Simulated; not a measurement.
# Mn2Ge: single point with PBEsol

Crystal: Mn2Ge.

```
CELL_PARAMETERS angstrom
0.00000 2.73096 2.73096
2.73096 0.00000 2.73096
2.73096 2.73096 0.00000
ATOMIC_POSITIONS crystal
Ge 0.75000 0.75000 0.75000
Mn 0.25000 0.25000 0.25000
Mn 0.00000 0.00000 0.00000
```

The cell comes from a database or a generator and needn't be the stable form of this composition.

```
Program             : unnamed code
Task                : single point
Functional          : PBEsol
Potentials or basis : built-in PAW
Cutoff              : 420 eV (not typed: the program's choice for these potentials)
k mesh              : 8 × 8 × 8
Occupations         : fermi-dirac, width 0.05 eV
Spin                : collinear spin, antiferromagnetic start
Starting moments    : [0.0, 4.0, -4.0] μB
```

| Item | Value |
| --- | --- |
| Pressure | 0.0 GPa |
| Band gap on the k mesh | none (metal or under the smearing width) |
| Net moment | 0.00 μB per cell |
| Absolute moment | 3.50 μB per cell |
| Site moments | Ge -0.03; Mn +1.60, -1.51 μB |

Levels at points of the mesh, in eV from the Fermi level:
Spin up:
```csv
k point,band 18,band 19,band 20,band 21,band 22,band 23,band 24,band 25,band 26,band 27
"(0.00, 0.00, 0.00)",-2.54,-2.54,-1.49,-1.49,-1.49,1.28,1.28,5.12,5.32,5.32
"(0.00, 0.00, -0.50)",-2.06,-2.06,-1.83,0.09,0.09,0.71,0.71,0.95,4.17,4.17
"(0.00, -0.50, -0.50)",-2.05,-2.05,-1.51,-1.18,-1.18,-0.16,0.32,1.05,1.05,1.73
```
Spin down:
```csv
k point,band 20,band 21,band 22,band 23,band 24,band 25
"(0.00, 0.00, 0.00)",-0.59,-0.59,-0.59,1.23,1.23,4.77
"(0.00, 0.00, -0.50)",-1.86,-0.25,-0.25,1.00,1.00,1.23
"(0.00, -0.50, -0.50)",-1.35,-0.99,-0.99,0.14,1.00,1.24
```

It took 17 s on 2 threads of Intel(R) Xeon(R) Processor @ 2.50GHz (Skylake/Cascade Lake), on a shared host, peak memory 0.44 GiB.

Caveat: the PAW data sets come from PBE, with cores solved anew for the run's functional, which leaves a small shift of forces and pressure.
